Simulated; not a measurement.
IrRu:

```
Ir Ru
1.0
     1.34814    0.77835    4.42578
    -1.34814    0.77835    4.42578
     0.00000   -1.55670    4.42578
Ir Ru
1 1
Direct
  0.00000 0.00000 0.00000
  0.50000 0.50000 0.50000
```

The cell comes from a database or a generator and needn't be the stable form of this composition.

```yaml
Program: an electronic-structure code
Task: single point
Functional: PBEsol
Potentials_or_basis: built-in PAW
Cutoff: "420 eV (not typed: the program's choice for these potentials)"
k_mesh: 11 × 11 × 11
Occupations: fermi-dirac, width 0.05 eV
Spin: no spin polarisation
```

On this cell: pressure -6.2 GPa; largest force under 0.003 eV/Å; band gap on the k mesh none (metal or under the smearing width).


```
CELL_PARAMETERS angstrom
1.34814 0.77835 4.42578
-1.34814 0.77835 4.42578
0.00000 -1.55670 4.42578
ATOMIC_POSITIONS crystal
Ir 0.00088 0.99708 0.00333
Ru 0.49508 0.50140 0.50273
```

Problem. What changes?

Solution. The energy (extrapolated to zero smearing) moves by +0.4 meV/atom; pressure -6.1 GPa; largest force 0.094 eV/Å; band gap on the k mesh none (metal or under the smearing width).

Forces on the atoms (eV/Å):
```
Ir  -0.049 -0.001 -0.080
Ru   0.049  0.001  0.080
```

Stress tensor (GPa, compression positive):
```
-5.39 -0.01  0.03
-0.01 -5.40 -0.01
 0.03 -0.01 -7.66
```

Caveats: the PAW data sets come from PBE, with cores solved anew for the run's functional, which leaves a small shift of forces and pressure.

Cost: of two timed runs behind this (PBEsol single point; inputs of 2 atoms), the shorter took 2.7 s of wall time and the longer 20 s, on one thread of Intel Xeon at 2.3 GHz. Launch command: `dft run input.yaml --threads 1 --pin off --max-ram 3584MiB --backend cpu --events-out ev --progress --plain --runs-dir out`. The hosts were shared, and the program was a development build.
